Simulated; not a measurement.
# CH₇AlFGaSi₂: a spread of methods and bases, part 2 of 2

Gaussian basis; the settings change from run to run.

### 8 RPBE/6-31G*

This run has atoms shaken by 0.15 Å, density fitting with cc-pVTZ-jkfit, finite nuclei, D4 dispersion, high accuracy.

Input file in.yaml:

```yaml
crystal:
  periodic: [false, false, false]
  atoms:
    - {symbol: C, position_ang: [-2.331430, -1.311005, -0.691483]}
    - {symbol: Si, position_ang: [-0.970533, -0.269813, 0.166871]}
    - {symbol: Si, position_ang: [1.413259, -0.821101, -0.440808]}
    - {symbol: F, position_ang: [2.414179, -1.185973, 0.623227]}
    - {symbol: Al, position_ang: [0.729212, 2.139219, 0.090680]}
    - {symbol: Ga, position_ang: [-0.031109, 1.030671, 2.159912]}
    - {symbol: H, position_ang: [-2.046864, -2.023488, -0.166074]}
    - {symbol: H, position_ang: [-1.578893, -1.131408, -1.797836]}
    - {symbol: H, position_ang: [-2.824331, -0.550212, -0.630634]}
    - {symbol: H, position_ang: [1.450998, -1.226027, -1.662472]}
    - {symbol: H, position_ang: [1.899351, 0.793478, -0.610217]}
    - {symbol: H, position_ang: [1.415427, 2.967218, -0.850697]}
    - {symbol: H, position_ang: [-0.179619, 0.977788, 3.798356]}
basis:
  gaussian: {orbitals: "6-31G*", fitting: {mean_field: cc-pVTZ-jkfit}, nuclear_model: gaussian}
hamiltonian: {xc: {name: RPBE}, dispersion: d4}
accuracy: high
output: {forces: true}
```

Run with:

```
> dft run in.yaml --threads 2 --pin off --events-out ev --progress --plain --max-ram 20480MiB --backend cpu
```

Standard output:

```text
Functional definition: RPBE
  name "RPBE"
  cite "Hammer, Hansen & Nørskov, Phys. Rev. B 59, 7413 (1999) doi:10.1103/PhysRevB.59.7413"
  cite "Perdew, Burke & Ernzerhof, Phys. Rev. Lett. 77, 3865 (1996) doi:10.1103/PhysRevLett.77.3865"
  parameter kappa = 0.804
  parameter beta = 0.06672455060314922
  exchange = rpbe_x(kappa = kappa, mu = beta*pi^2/3)
  correlation = pbe_c(beta = beta)
938 factors; integrals over basis functions are off by at most 1.5e-1 eV
mean field evaluation 1: about -78569.4417 eV, gradient 6.7e1 eV
mean field evaluation 2: about -78510.7428 eV, gradient 1.3e2 eV
mean field evaluation 4: about -78578.7267 eV, gradient 1.6e1 eV
mean field evaluation 8: about -78579.7006 eV, gradient 3.2e-1 eV
mean field evaluation 16: about -78579.7028 eV, gradient 3.2e-4 eV
mean field -78579.70275014 eV, -2887.7508128320 hartree, gradient 7.0e-8 eV, S^2 0.000000; 0 other end points of the search recorded, 0 dependent functions left out
the calculation of the forces begins
reference -78579.70275531 eV, -2887.7508130220 hartree; 47, 47 occupied and 89, 89 virtual orbitals, 938 factors
Total energy: -78580.95217329 eV, -2887.7967282859 hartree
Atom 0 at    -2.331430    -1.311005    -0.691483 Å, force     7.669668    -0.190478    -8.823955 eV/Å
Atom 1 at    -0.970533    -0.269813     0.166871 Å, force     3.543260     2.012315     1.219364 eV/Å
Atom 2 at     1.413259    -0.821101    -0.440808 Å, force    -5.995787     5.897395     2.306841 eV/Å
Atom 3 at     2.414179    -1.185973     0.623227 Å, force     4.023955    -2.150429     3.632124 eV/Å
Atom 4 at     0.729212     2.139219     0.090680 Å, force    -1.654022    -2.826298     1.431483 eV/Å
Atom 5 at    -0.031109     1.030671     2.159912 Å, force    -0.255798    -0.936691     0.345524 eV/Å
Atom 6 at    -2.046864    -2.023488    -0.166074 Å, force     0.945401    -7.962465     4.760998 eV/Å
Atom 7 at    -1.578893    -1.131408    -1.797836 Å, force    -2.451206    -1.142485     2.512898 eV/Å
Atom 8 at    -2.824331    -0.550212    -0.630634 Å, force    -8.016965     7.961602     0.733906 eV/Å
Atom 9 at     1.450998    -1.226027    -1.662472 Å, force     0.963743    -2.257735    -5.570647 eV/Å
Atom 10 at     1.899351     0.793478    -0.610217 Å, force    -0.044889    -0.747233    -0.062351 eV/Å
Atom 11 at     1.415427     2.967218    -0.850697 Å, force     1.417803     2.103394    -2.006844 eV/Å
Atom 12 at    -0.179619     0.977788     3.798356 Å, force    -0.145162     0.239108    -0.479341 eV/Å
Dipole moment:     0.027522    -0.123685    -0.296635 e Å
```

Run time: 6 s. Hardware: 2 threads of AMD EPYC 7R13, shared host.

Largest force 11.693 eV/Å, dipole 1.55 D.

### 9 PBE-QIDH/def2-mTZVPP

Options: coordinates scaled by 0.96, a grid of angular degree 11.

Input file in.yaml:

```yaml
crystal:
  periodic: [false, false, false]
  atoms:
    - {symbol: C, position_ang: [-1.976490, -0.972441, -0.597328]}
    - {symbol: Si, position_ang: [-0.709983, 0.022923, 0.244088]}
    - {symbol: Si, position_ang: [1.345535, -0.534131, -0.404310]}
    - {symbol: F, position_ang: [2.327390, -1.340107, 0.469456]}
    - {symbol: Al, position_ang: [0.815416, 1.864839, 0.031880]}
    - {symbol: Ga, position_ang: [0.198857, 0.873295, 2.111743]}
    - {symbol: H, position_ang: [-2.039683, -1.925160, -0.164479]}
    - {symbol: H, position_ang: [-1.761775, -1.074535, -1.617862]}
    - {symbol: H, position_ang: [-2.909056, -0.504280, -0.497269]}
    - {symbol: H, position_ang: [1.385718, -1.142118, -1.693722]}
    - {symbol: H, position_ang: [2.099969, 0.730831, -0.655189]}
    - {symbol: H, position_ang: [1.295657, 3.038242, -0.812417]}
    - {symbol: H, position_ang: [-0.071556, 0.962640, 3.585409]}
basis:
  gaussian: {orbitals: def2-mTZVPP, final_grid: {core_spheres: 5, valence_spheres: 4, degree: 11}}
hamiltonian: {xc: {name: PBE-QIDH}}
```

Same command.

Standard output:

```text
Functional definition: PBE-QIDH
  name "PBE-QIDH"
  cite "Brémond, Sancho-García, Pérez-Jiménez & Adamo, J. Chem. Phys. 141, 031101 (2014) doi:10.1063/1.4890314"
  cite "Perdew, Burke & Ernzerhof, Phys. Rev. Lett. 77, 3865 (1996) doi:10.1103/PhysRevLett.77.3865"
  parameter a = 3^(-1/3)
  parameter c = 1/3
  exchange = (1 - a)*pbe_x + a*exact_x
  correlation = (1 - c)*pbe_c + c*(mp2_os + mp2_ss)
1740 factors; integrals over basis functions are off by at most 1.6e-3 eV
mean field evaluation 1: about -78549.0752 eV, gradient 4.2e1 eV
mean field evaluation 2: about -78549.1033 eV, gradient 4.2e1 eV
mean field evaluation 4: about -78553.0244 eV, gradient 3.7e0 eV
mean field evaluation 8: about -78553.0721 eV, gradient 4.5e-1 eV
mean field evaluation 16: about -78553.0731 eV, gradient 7.2e-4 eV
mean field -78553.07305918 eV, -2886.7721897397 hartree, gradient 4.1e-6 eV, S^2 0.000000; 0 other end points of the search recorded, 0 dependent functions left out
26 core orbitals not correlated: weight in the atoms' cores, before any rotation towards them, 1.000 or more for the frozen orbitals, at most 0.000 for the correlated occupied ones
reference -78553.07307627 eV, -2886.7721903675 hartree; 21, 21 occupied and 143, 143 virtual orbitals, 1740 factors
second order -26.00556574 eV of doubles, -0.00000000 eV of singles
Total energy: -78561.74159818 eV, -2887.0907526721 hartree
```

Run time: 7 s. Hardware: 2 threads of AMD EPYC 7R13, shared host.

### 10 PBEsol/def2-mTZVPP

Input file in.yaml:

```yaml
crystal:
  periodic: [false, false, false]
  atoms:
    - {symbol: C, position_ang: [-2.058844, -1.012959, -0.622217]}
    - {symbol: Si, position_ang: [-0.739566, 0.023879, 0.254258]}
    - {symbol: Si, position_ang: [1.401599, -0.556386, -0.421156]}
    - {symbol: F, position_ang: [2.424365, -1.395945, 0.489017]}
    - {symbol: Al, position_ang: [0.849392, 1.942541, 0.033208]}
    - {symbol: Ga, position_ang: [0.207142, 0.909682, 2.199732]}
    - {symbol: H, position_ang: [-2.124670, -2.005375, -0.171332]}
    - {symbol: H, position_ang: [-1.835182, -1.119307, -1.685273]}
    - {symbol: H, position_ang: [-3.030266, -0.525292, -0.517989]}
    - {symbol: H, position_ang: [1.443456, -1.189706, -1.764294]}
    - {symbol: H, position_ang: [2.187468, 0.761282, -0.682489]}
    - {symbol: H, position_ang: [1.349643, 3.164836, -0.846267]}
    - {symbol: H, position_ang: [-0.074537, 1.002750, 3.734801]}
basis:
  gaussian: {orbitals: def2-mTZVPP}
hamiltonian: {xc: {name: PBEsol}}
output: {forces: true}
```

The command is unchanged.

Standard output:

```text
Functional definition: PBEsol
  name "PBEsol"
  cite "Perdew et al., Phys. Rev. Lett. 100, 136406 (2008) doi:10.1103/PhysRevLett.100.136406"
  cite "Perdew, Burke & Ernzerhof, Phys. Rev. Lett. 77, 3865 (1996) doi:10.1103/PhysRevLett.77.3865"
  parent pbesol
  exchange = pbesol_x
  correlation = pbesol_c
1836 factors; their error is unknown
mean field evaluation 1: about -78471.0877 eV, gradient 7.5e1 eV
mean field evaluation 2: about -78428.2818 eV, gradient 1.4e2 eV
mean field evaluation 4: about -78481.5491 eV, gradient 1.6e1 eV
mean field evaluation 8: about -78482.5588 eV, gradient 2.6e-1 eV
mean field evaluation 16: about -78482.5138 eV, gradient 5.0e-4 eV
mean field -78482.51375921 eV, -2884.1791832925 hartree, gradient 1.4e-5 eV, S^2 0.000000; 0 other end points of the search recorded, 0 dependent functions left out
the calculation of the forces begins
reference -78482.51381614 eV, -2884.1791853846 hartree; 47, 47 occupied and 143, 143 virtual orbitals, 1836 factors
Total energy: -78482.51381614 eV, -2884.1791853846 hartree
Atom 0 at    -2.058844    -1.012959    -0.622217 Å, force     0.146982     0.111426     0.060651 eV/Å
Atom 1 at    -0.739566     0.023879     0.254258 Å, force    -0.046794     0.018946     0.143672 eV/Å
Atom 2 at     1.401599    -0.556386    -0.421156 Å, force    -0.443774     0.283598    -0.099813 eV/Å
Atom 3 at     2.424365    -1.395945     0.489017 Å, force     0.416557    -0.339823     0.367160 eV/Å
Atom 4 at     0.849392     1.942541     0.033208 Å, force    -0.015245    -0.068587     0.144496 eV/Å
Atom 5 at     0.207142     0.909682     2.199732 Å, force     0.043010    -0.018201    -0.106224 eV/Å
Atom 6 at    -2.124670    -2.005375    -0.171332 Å, force    -0.023463    -0.318454     0.145964 eV/Å
Atom 7 at    -1.835182    -1.119307    -1.685273 Å, force     0.064689    -0.037936    -0.343110 eV/Å
Atom 8 at    -3.030266    -0.525292    -0.517989 Å, force    -0.313765     0.152554     0.034114 eV/Å
Atom 9 at     1.443456    -1.189706    -1.764294 Å, force     0.007806    -0.079557    -0.210618 eV/Å
Atom 10 at     2.187468     0.761282    -0.682489 Å, force     0.114608     0.150831    -0.074195 eV/Å
Atom 11 at     1.349643     3.164836    -0.846267 Å, force     0.072133     0.134406    -0.121767 eV/Å
Atom 12 at    -0.074537     1.002750     3.734801 Å, force    -0.022745     0.010795     0.059672 eV/Å
Dipole moment:    -0.335407    -0.025343    -0.222486 e Å
```

Wall time 4 s (2 threads of AMD EPYC 7R13, shared host).

Largest force 0.651 eV/Å, dipole 1.94 D.

### 11 All runs side by side

```
                 level  charge  multiplicity  geometry  functions  energy (eV)   time
    LC-wPBE/def2-mTZVP       0             1   relaxed        161   -78583.941  4.1 s
       RPBE/cc-pVTZ-DK       1             2   relaxed        303   -79159.010  4.6 s
     B3LYP/def2-mTZVPP       0             1   relaxed        190   -78603.908  8.5 s
    wB97M-V/cc-pVTZ-DK       0             1    shaken        303   -79157.575  6.5 s
CAM-B3LYP/ANO-RCC-VTZP       0             3   relaxed        303   -79168.292   11 s
     HSE06/aug-cc-pVDZ       0             3    scaled        226   -78572.343   42 s
           RPBE/6-31G*       0             1    shaken        136   -78580.952    6 s
  PBE-QIDH/def2-mTZVPP       0             1    scaled        190   -78561.742    7 s
    PBEsol/def2-mTZVPP       0             1   relaxed        190   -78482.514    4 s
```

### 12 What came out

What follows sums up all 2 parts.

| quantity | value |
| --- | --- |
| runs | 9 |
| quickest | PBEsol/def2-mTZVPP, 4 s |
| slowest | HSE06/aug-cc-pVDZ, 42 s |
| spread of total energies, same state and geometry | 121.4 eV |

HSE06/aug-cc-pVDZ took 10 times as long as PBEsol/def2-mTZVPP. The jobs differ in tasks and options as well as level. The totals spread over 121 eV; they can't be compared across methods or bases. At the PBE0-D4/def2-TZVP geometry and in the same state, runs without warnings or point charges leave forces up to 0.65 eV/Å (PBEsol/def2-mTZVPP), against 11.7 eV/Å where the atoms were moved.
